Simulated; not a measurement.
**The first electron to leave Rn¹²⁺**

Aim: remove one electron from each of the outer sub-shells of Rn¹²⁺ ([Xe] 4f14 5d(3/2: 4, 5/2: 2)) in turn, let the ion relax, and find the cheapest removal. The parent's configuration is the lowest that an earlier search found at this level.

Method: Dirac Kohn-Sham, BLYP, spin-unpolarised, spherical densities, finite nucleus. Code: a radial shooting solver on a logarithmic mesh, Libxc functionals.

## Step 1: Starting point

| Quantity | Value |
| --- | --- |
| element | radon (Z = 86) |
| charge | +12 |
| electrons | 74 |
| configuration | [Xe] 4f14 5d(3/2: 4, 5/2: 2) |
| nuclear rms radius | 5.6915 fm |

In the logs a row gives level, spin channel, occupation and eigenvalue; Etot, Ekin, Encl (electron-nucleus), Eh (Hartree) and Exc are energies, all in hartree; err is the last residual, it the number of iterations.

A shell typed twice in an input gives the lower j, then the higher j.

## Step 2: The parent, Rn¹²⁺

The parent was computed earlier with the same settings: E = -23570.668351 hartree. Its outer levels (eV):

```csv
level,occupation,energy (eV)
4d5/2,6,-709.30
4f5/2,6,-422.89
4f7/2,8,-415.76
5s1/2,2,-396.58
5p1/2,2,-346.33
5p3/2,4,-310.84
5d3/2,4,-235.39
5d5/2,2,-229.81
```

## Step 3: Remove 5d5/2: [Xe] 4f14 5d(3/2: 4, 5/2: 1)

Input:

```text
Z 86
configuration [Xe] 4f14 5d4 5d1
relativity Dirac
functional b88,lyp
spin unpolarised
j_filling energy
nucleus finite rms 5.6915 fm
c 137.035999084
```

What it wrote:

```text
1s1/2   1   2.0000       -3623.54024521
2s1/2   1   2.0000        -666.37522104
2p1/2   1   2.0000        -641.86599175
2p3/2   1   4.0000        -540.75492273
3s1/2   1   2.0000        -169.85888349
3p1/2   1   2.0000        -158.65600930
3p3/2   1   4.0000        -135.77734435
3d3/2   1   4.0000        -117.45591049
3d5/2   1   6.0000        -112.66304745
4s1/2   1   2.0000         -46.91135489
4p1/2   1   2.0000         -41.95490460
4p3/2   1   4.0000         -36.18617301
4d3/2   1   4.0000         -28.12843480
4d5/2   1   6.0000         -27.05060582
4f5/2   1   6.0000         -16.52347022
4f7/2   1   8.0000         -16.26082305
5s1/2   1   2.0000         -15.48615386
5p1/2   1   2.0000         -13.62833007
5p3/2   1   4.0000         -12.30035764
5d3/2   1   4.0000          -9.49237504
5d5/2   1   1.0000          -9.27946111
Etot -23561.80743651062
Ekin 27920.926642390474
Encl -59401.52512124974
Eh 8335.64955174634
Exc -416.8585093976948
err 6.206123530146061e-09
it 15
```

E − E(parent) = 241.12 eV.

## Step 4: Remove 5d3/2: [Xe] 4f14 5d(3/2: 3, 5/2: 2)

Settings, as their differences from step 3:

```diff
@@ -1,3 +1,3 @@
 Z 86
-configuration [Xe] 4f14 5d4 5d1
+configuration [Xe] 4f14 5d3 5d2
 relativity Dirac
```

What it wrote:

```text
1s1/2   1   2.0000       -3623.56350693
2s1/2   1   2.0000        -666.39561907
2p1/2   1   2.0000        -641.88729844
2p3/2   1   4.0000        -540.77557747
3s1/2   1   2.0000        -169.87617284
3p1/2   1   2.0000        -158.67343320
3p3/2   1   4.0000        -135.79458810
3d3/2   1   4.0000        -117.47325756
3d5/2   1   6.0000        -112.68029559
4s1/2   1   2.0000         -46.92733101
4p1/2   1   2.0000         -41.97089026
4p3/2   1   4.0000         -36.20202977
4d3/2   1   4.0000         -28.14422152
4d5/2   1   6.0000         -27.06632562
4f5/2   1   6.0000         -16.53895872
4f7/2   1   8.0000         -16.27627321
5s1/2   1   2.0000         -15.49749597
5p1/2   1   2.0000         -13.63914286
5p3/2   1   4.0000         -12.31003540
5d3/2   1   3.0000          -9.50073489
5d5/2   1   2.0000          -9.28751916
Etot -23561.59437164159
Ekin 27920.284738290276
Encl -59399.53852564293
Eh 8334.490330393652
Exc -416.83091468258897
err 6.210711523371352e-09
it 15
```

E − E(parent) = 246.92 eV.

## Step 5: Remove 5p3/2: [Kr] 4d10 4f14 5s2 5p(1/2: 2, 3/2: 3) 5d(3/2: 4, 5/2: 2)

Settings, as their differences from step 4:

```diff
@@ -1,3 +1,3 @@
 Z 86
-configuration [Xe] 4f14 5d3 5d2
+configuration [Kr] 4d10 4f14 5s2 5p2 5p3 5d4 5d2
 relativity Dirac
```

What it wrote:

```text
1s1/2   1   2.0000       -3623.67996860
2s1/2   1   2.0000        -666.47287606
2p1/2   1   2.0000        -641.97049926
2p3/2   1   4.0000        -540.85390670
3s1/2   1   2.0000        -169.95044233
3p1/2   1   2.0000        -158.74827616
3p3/2   1   4.0000        -135.86910960
3d3/2   1   4.0000        -117.54552246
3d5/2   1   6.0000        -112.75260202
4s1/2   1   2.0000         -47.00086157
4p1/2   1   2.0000         -42.04448302
4p3/2   1   4.0000         -36.27493549
4d3/2   1   4.0000         -28.21633784
4d5/2   1   6.0000         -27.13815370
4f5/2   1   6.0000         -16.61012516
4f7/2   1   8.0000         -16.34727428
5s1/2   1   2.0000         -15.54698665
5p1/2   1   2.0000         -13.68621981
5p3/2   1   3.0000         -12.35193470
5d3/2   1   4.0000          -9.53676117
5d5/2   1   2.0000          -9.32223821
Etot -23558.78212615426
Ekin 27917.29435910825
Encl -59388.81767799828
Eh 8329.420145849643
Exc -416.6789531138696
err 6.166703953138881e-09
it 15
```

E − E(parent) = 323.44 eV.

## Step 6: Remove 5p1/2: [Kr] 4d10 4f14 5s2 5p(1/2: 1, 3/2: 4) 5d(3/2: 4, 5/2: 2)

Input:

```text
Z 86
configuration [Kr] 4d10 4f14 5s2 5p1 5p4 5d4 5d2
relativity Dirac
functional b88,lyp
spin unpolarised
j_filling energy
nucleus finite rms 5.6915 fm
c 137.035999084
```

What it wrote:

```text
1s1/2   1   2.0000       -3623.78029147
2s1/2   1   2.0000        -666.54939437
2p1/2   1   2.0000        -642.04891208
2p3/2   1   4.0000        -540.92983444
3s1/2   1   2.0000        -170.01948901
3p1/2   1   2.0000        -158.81777148
3p3/2   1   4.0000        -135.93769067
3d3/2   1   4.0000        -117.61439737
3d5/2   1   6.0000        -112.82123900
4s1/2   1   2.0000         -47.06505700
4p1/2   1   2.0000         -42.10857114
4p3/2   1   4.0000         -36.33804640
4d3/2   1   4.0000         -28.27883821
4d5/2   1   6.0000         -27.20024707
4f5/2   1   6.0000         -16.67112849
4f7/2   1   8.0000         -16.40804432
5s1/2   1   2.0000         -15.58429773
5p1/2   1   1.0000         -13.72126074
5p3/2   1   4.0000         -12.38225546
5d3/2   1   4.0000          -9.56194884
5d5/2   1   2.0000          -9.34630047
Etot -23557.445479417205
Ekin 27912.35887611608
Encl -59378.19240180653
Eh 8324.966394833044
Exc -416.5783485597941
err 6.171900273183724e-09
it 15
```

E − E(parent) = 359.81 eV.

## Step 7: All runs together

```csv
case,final configuration,Δ-SCF (eV),−ε of the level emptied (eV)
remove 5d5/2,"[Xe] 4f14 5d(3/2: 4, 5/2: 1)",241.12,229.81
remove 5d3/2,"[Xe] 4f14 5d(3/2: 3, 5/2: 2)",246.92,235.39
remove 5p3/2,"[Kr] 4d10 4f14 5s2 5p(1/2: 2, 3/2: 3) 5d(3/2: 4, 5/2: 2)",323.44,310.84
remove 5p1/2,"[Kr] 4d10 4f14 5s2 5p(1/2: 1, 3/2: 4) 5d(3/2: 4, 5/2: 2)",359.81,346.33
```

Removal from 5d5/2 costs least (241.12 eV), ahead of 5d3/2 (246.92 eV). 5d5/2 is also the highest occupied level of the parent. NIST lists 240 eV (theoretical), between the same two configurations. Spin polarisation and multiplet splitting are left out, so open shells lie too high by an amount that depends on their filling.

Run times: 5 timed runs behind this took 0.11 to 0.12 s of wall time each (median 0.12 s), on one thread (processor not recorded).
